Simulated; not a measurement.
# RuSb2 (Sb2Ru-type): how the settings move a single-point run

Aim: see which settings change the result for RuSb2 (Sb2Ru-type), by how much, and at what cost.

Method: reference: DFT r2SCAN, scalar-relativistic, plane waves, PAW.

4 further runs of the same task are left out: 4 that didn't finish. Runs told in other sessions of the task aren't counted.

## (1) The structure to begin with

The structure is orthorhombic, space group Pnnm (No. 58). The conventional cell has a = 5.979 Å, b = 6.714 Å, c = 3.214 Å, α = 90.00°, β = 90.00°, γ = 90.00°. Around Sb (site symmetry m) lie 3 Ru at 2.64 to 2.66 Å and 1 Sb at 2.89 Å. Ru (site symmetry 2/m) is surrounded by 6 Sb at 2.64 to 2.66 Å.

Coordinates:

```
Sb Ru
1.0
     5.97912    0.00000    0.00000
     0.00000    6.71437    0.00000
     0.00000    0.00000    3.21396
Sb Ru
4 2
Direct
  0.18251 0.35883 0.00000
  0.81749 0.64117 0.00000
  0.68251 0.14117 0.50000
  0.31749 0.85883 0.50000
  0.00000 0.00000 0.00000
  0.50000 0.50000 0.50000
```

## (2) Reference

Contents of input.yaml:

```yaml
crystal:
  lattice:
    - [5.9791198997, 0.0, 0.0]
    - [0.0, 6.7143656187, 0.0]
    - [0.0, 0.0, 3.2139596806]
  atoms:
    - { symbol: Sb, position: [0.1825065097, 0.3588298524, 0.0] }
    - { symbol: Sb, position: [0.8174934903, 0.6411701476, 0.0] }
    - { symbol: Sb, position: [0.6825065097, 0.1411701476, 0.5] }
    - { symbol: Sb, position: [0.3174934903, 0.8588298524, 0.5] }
    - { symbol: Ru, position: [0.0, 0.0, 0.0] }
    - { symbol: Ru, position: [0.5, 0.5, 0.5] }
basis:
  ecutwfc: 500
  ecutrho_ratio: 4
kpoints:
  mp_grid: { grid: [6, 4, 10] }
  band_path:
    path:
      - [[0.0, 0.0, 0.0], [0.5, 0.0, 0.0], [0.5, 0.5, 0.0], [0.0, 0.5, 0.0], [0.0, 0.0, 0.0], [0.0, 0.0, 0.5], [0.5, 0.0, 0.5], [0.5, 0.5, 0.5], [0.0, 0.5, 0.5], [0.0, 0.0, 0.5]]
      - [[0.5, 0.0, 0.0], [0.5, 0.0, 0.5]]
      - [[0.0, 0.5, 0.0], [0.0, 0.5, 0.5]]
      - [[0.5, 0.5, 0.0], [0.5, 0.5, 0.5]]
    npoints: 14
hamiltonian:
  xc: r2scan
scf:
  occupations: { method: gaussian, width: 0.05 }
  n_extra_bands: 23
output:
  forces: true
  stress: true
  eigenvalues: true
  populations: true
  dos: { projected: true, de: 0.02, nscf_kmesh: { grid: [9, 6, 15] } }
  bader: true
  write_density: true
  write_potential: true
  elf: true
  volumetric_format: npy
```

Run with:

```bash
dft run input.yaml --threads 4 --pin off --max-ram 7168MiB --backend cpu --events-out ev --progress --plain --runs-dir out
```

The main lines of its log:

```text
[...]
Basis set: ecut = 500 eV, 3275 PW (Γ), exchange–correlation on 180×200×96 points (64 copies of the dense FFT grid, shifted against one another)
[...]
k-points: 72 of 240
[...]
SCF iter   1: F=—  HF=-37779.556176 eV  |F-HF|=—  |Δ(HF+E_count)|=         —  Δρ=7.81e-3  dr2=3.36e-2  dr2_τ=5.29e-2  ethr=1.77e-3  ⟨swp⟩=6.0  Hψ=20499  notcnv=0  defer=680
preconditioner: auto → Resta (q_TF=auto, 2.579 Å⁻¹)  ε∞=3.6  [insulator: Δε(μ)=0.175 eV  Ē_g=12.115 eV  σ=0.050 eV  W_gap=0.99  n_scr=38 (ndim 8)  ℏωp=19.6 eV  f_vac=0.000  D(μ)=0.02/eV (n_scr^D=0)  ε∞_Penn≈3.6]
SCF iter   2: F=—  HF=-37779.622480 eV  |F-HF|=—  |Δ(HF+E_count)|=   6.63e-2  Δρ=4.25e-3  dr2=1.70e-2  dr2_τ=1.04e-3  ethr=3.66e-5  ⟨swp⟩=2.0  Hψ=8703  notcnv=0  defer=1115
[...]
SCF iter   6: F=—  HF=-37779.623687 eV  |F-HF|=—  |Δ(HF+E_count)|=   7.24e-6  Δρ=2.29e-5  dr2=9.77e-7  dr2_τ=4.34e-8  ethr=2.00e-8  ⟨swp⟩=2.0  Hψ=5135  notcnv=0  defer=1115
SCF iter   7: F=-37779.623688 eV  HF=-37779.623688 eV  |F-HF|=7.65e-9  |Δ(HF+E_count)|=   3.60e-7  Δρ=5.46e-6  dr2=2.93e-8  dr2_τ=1.50e-9  ethr=1.09e-10  ⟨swp⟩=16.6  Hψ=41548  notcnv=0
[...]
SCF converged after 7 iterations
Free energy (F): -37779.623688 eV
[...]
E sigma→0 (E₀):  -37779.623671 eV
[...]
Fermi energy:    14.170774 eV
[...]
  P = ⅓ Tr σ = -0.0026 GPa (-0.026 kbar)
[...]
```

It took 70 s on 4 threads of Arm Neoverse V2, shared host; peak memory 1.5 GiB.

## (3) Changing settings: basis.precision f64, pseudopotentials.kind nc, pseudopotentials.accuracy standard, eigensolver.kind davidson

Contents of input.yaml:

```yaml
crystal:
  lattice:
    - [5.9791198997, 0.0, 0.0]
    - [0.0, 6.7143656187, 0.0]
    - [0.0, 0.0, 3.2139596806]
  atoms:
    - { symbol: Sb, position: [0.1825065097, 0.3588298524, 0.0] }
    - { symbol: Sb, position: [0.8174934903, 0.6411701476, 0.0] }
    - { symbol: Sb, position: [0.6825065097, 0.1411701476, 0.5] }
    - { symbol: Sb, position: [0.3174934903, 0.8588298524, 0.5] }
    - { symbol: Ru, position: [0.0, 0.0, 0.0] }
    - { symbol: Ru, position: [0.5, 0.5, 0.5] }
basis:
  ecutwfc: 500
  ecutrho_ratio: 4
  precision: f64
kpoints:
  mp_grid: { grid: [6, 4, 10] }
hamiltonian:
  xc: r2scan
  pseudopotentials: { kind: nc, accuracy: standard }
scf:
  occupations: { method: gaussian, width: 0.05 }
  eigensolver: { kind: davidson }
output:
  forces: true
  stress: true
```

Run with:

```bash
dft run input.yaml --threads 4 --pin off --max-ram 7168MiB --backend cpu --events-out ev --progress --plain --runs-dir out
```

Log, cut to the lines that bear on the results:

```text
Warning: basis.ecutwfc = 500 eV is below the records' recommended 1142.878222 eV, and the density's cutoff is lower with it unless basis.ecutrho_ratio is high enough to keep the records' density cutoff: compare with a run at a higher cutoff
Warning: basis.ecutrho_ratio = 4 (ecutrho = 2000 eV) is below the records' recommended 4571.512889 eV
Warning: hamiltonian.xc reads the kinetic-energy density τ on the library's norm-conserving files, and those of Sb, Ru were made for PBE. This build holds files of Sb, Ru that were made for r²SCAN, which a deck under this functional can read where it names no table [...]
Warning: RAYON_NUM_THREADS=4 ignored (pool sized by the plan → 4); use --threads N
[...]
Pseudopotentials: kind: nc
Pseudopotential: Sb, nc, valence charge 15, recommended cutoff 1088.45545 eV (normal), Sb.nc.paw (PseudoDojo's, or run here from an input of PseudoDojo's; its table is named by hamiltonian.pseudopotentials.accuracy)
Pseudopotential: Ru, nc, valence charge 16, recommended cutoff 1142.878222 eV (normal), Ru.nc.paw (PseudoDojo's, or run here from an input of PseudoDojo's; its table is named by hamiltonian.pseudopotentials.accuracy)
Functional definition: r2SCAN
[...]
Crystal: 6 atoms, lattice volume = 129.028 Å³
Basis set: ecut = 500 eV, 3275 PW (Γ), exchange–correlation on 180×200×96 points (64 copies of the dense FFT grid, shifted against one another)
Bands: 52, of which v1, the nominal top of the filled ones, is band 46 counted from 1 (45 counted from 0)
Symmetry: 8 space group operations
Space group: Pnnm (ITA 58), of the structure as read, at distance tolerance 5.1e-5 Å
k-points: 72 of 240
[...]
SCF iter   1: F=—  HF=-15462.980152 eV  |F-HF|=—  |Δ(HF+E_count)|=         —  Δρ=2.54e-1  dr2=2.49e1  dr2_τ=3.76e2  ethr=2.70e-2  ⟨swp⟩=2.0  Hψ=18320  notcnv=0
[...]
SCF iter  10: F=-15452.215931 eV  HF=-15452.215931 eV  |F-HF|=2.14e-8  |Δ(HF+E_count)|=   1.39e-7  Δρ=6.17e-6  dr2=5.59e-8  dr2_τ=5.32e-8  ethr=6.73e-10  ⟨swp⟩=3.8  Hψ=8859  notcnv=0  defer=1
[...]
SCF converged after 10 iterations
Free energy (F): -15452.215931 eV
[...]
E sigma→0 (E₀):  -15452.215929 eV
Entropy (-TS):   -0.000003 eV (-0.000 meV/atom)
Fermi energy:    14.591569 eV
[...]
--- Forces (eV/Å), atoms counted from 1 ---
  atom   1  Sb    -0.14221502     0.06914719     0.00000000
  atom   2  Sb     0.14221502    -0.06914719     0.00000000
  atom   3  Sb    -0.14221502    -0.06914719     0.00000000
  atom   4  Sb     0.14221502     0.06914719     0.00000000
  atom   5  Ru     0.00000000     0.00000000     0.00000000
  atom   6  Ru     0.00000000     0.00000000     0.00000000
[...]
--- Stress (GPa, compression-positive) ---
       -0.843105       0.000000       0.000000
        0.000000      -0.576068       0.000000
        0.000000       0.000000      -0.851784
  P = ⅓ Tr σ = -0.7570 GPa (-7.570 kbar)
```

Run time: 20 s. Hardware: 4 threads of Arm Neoverse V2, shared host; peak memory 0.82 GiB.

Total energies don't compare across a change of potentials; the pressure goes from 0.0 to -0.8 GPa, the gap on the mesh goes from 0.16 to 0.23 eV and the largest force goes from 0.00 to 0.16 eV/Å. The cutoff is far under what these potentials recommend, so these values carry a basis error that can be large.

## (4) Changing settings: xc lda

Contents of input.yaml:

```yaml
crystal:
  lattice:
    - [5.9791198997, 0.0, 0.0]
    - [0.0, 6.7143656187, 0.0]
    - [0.0, 0.0, 3.2139596806]
  atoms:
    - { symbol: Sb, position: [0.1825065097, 0.3588298524, 0.0] }
    - { symbol: Sb, position: [0.8174934903, 0.6411701476, 0.0] }
    - { symbol: Sb, position: [0.6825065097, 0.1411701476, 0.5] }
    - { symbol: Sb, position: [0.3174934903, 0.8588298524, 0.5] }
    - { symbol: Ru, position: [0.0, 0.0, 0.0] }
    - { symbol: Ru, position: [0.5, 0.5, 0.5] }
basis:
  ecutwfc: 500
  ecutrho_ratio: 4
kpoints:
  mp_grid: { grid: [6, 4, 10] }
hamiltonian:
  xc: lda
scf:
  occupations: { method: gaussian, width: 0.05 }
output:
  forces: true
  stress: true
```

Run with:

```bash
dft run input.yaml --threads 4 --pin off --max-ram 7168MiB --backend cpu --events-out ev --progress --plain --runs-dir out
```

Log, cut to the lines that bear on the results:

```text
Warning: RAYON_NUM_THREADS=4 ignored (pool sized by the plan → 4); use --threads N
[...]
Pseudopotentials: kind: paw
Pseudopotential: Sb, paw, valence charge 15, recommended cutoff 420 eV (normal), Sb.paw
Pseudopotential: Ru, paw, valence charge 16, recommended cutoff 420 eV (normal), Ru.paw
Functional definition: SPW92
[...]
Crystal: 6 atoms, lattice volume = 129.028 Å³
Basis set: ecut = 500 eV, 3275 PW (Γ)
Bands: 52, of which v1, the nominal top of the filled ones, is band 46 counted from 1 (45 counted from 0)
[... 2 set-up lines as earlier in the session ...]
k-points: 72 of 240
[...]
SCF iter   1: F=—  HF=-36861.351663 eV  |F-HF|=—  |Δ(HF+E_count)|=         —  Δρ=1.06e-2  dr2=1.66e-1  ethr=1.77e-3  ⟨swp⟩=6.5  Hψ=14100  notcnv=0
[...]
SCF iter   7: F=-36861.321820 eV  HF=-36861.321820 eV  |F-HF|=1.03e-8  |Δ(HF+E_count)|=   5.35e-8  Δρ=3.81e-6  dr2=2.50e-8  ethr=1.09e-10  ⟨swp⟩=4.3  Hψ=12238  notcnv=0
[...]
SCF converged after 7 iterations
Free energy (F): -36861.321820 eV
[...]
E sigma→0 (E₀):  -36861.321580 eV
Entropy (-TS):   -0.000479 eV (-0.080 meV/atom)
Fermi energy:    13.917854 eV
[...]
--- Forces (eV/Å), atoms counted from 1 ---
  atom   1  Sb     0.09761048    -0.10043059     0.00000000
  atom   2  Sb    -0.09761048     0.10043059     0.00000000
  atom   3  Sb     0.09761048     0.10043059     0.00000000
  atom   4  Sb    -0.09761048    -0.10043059     0.00000000
  atom   5  Ru    -0.00000000     0.00000000     0.00000000
  atom   6  Ru     0.00000000     0.00000000     0.00000000
[...]
--- Stress (GPa, compression-positive) ---
       -5.188338       0.000000       0.000000
        0.000000      -5.685169       0.000000
        0.000000       0.000000      -5.003389
  P = ⅓ Tr σ = -5.2923 GPa (-52.923 kbar)
```

Wall time 6.4 s (4 threads of Arm Neoverse V2, shared host); peak memory 0.77 GiB.

A change of functional puts the total energy on another scale; the pressure goes from 0.0 to -5.3 GPa, the gap on the mesh closes (it was 0.16 eV) and the largest force goes from 0.00 to 0.14 eV/Å. At this fixed cell a lower pressure means that this functional prefers a smaller volume than the reference.

(Part 1 of 2 ends here.)
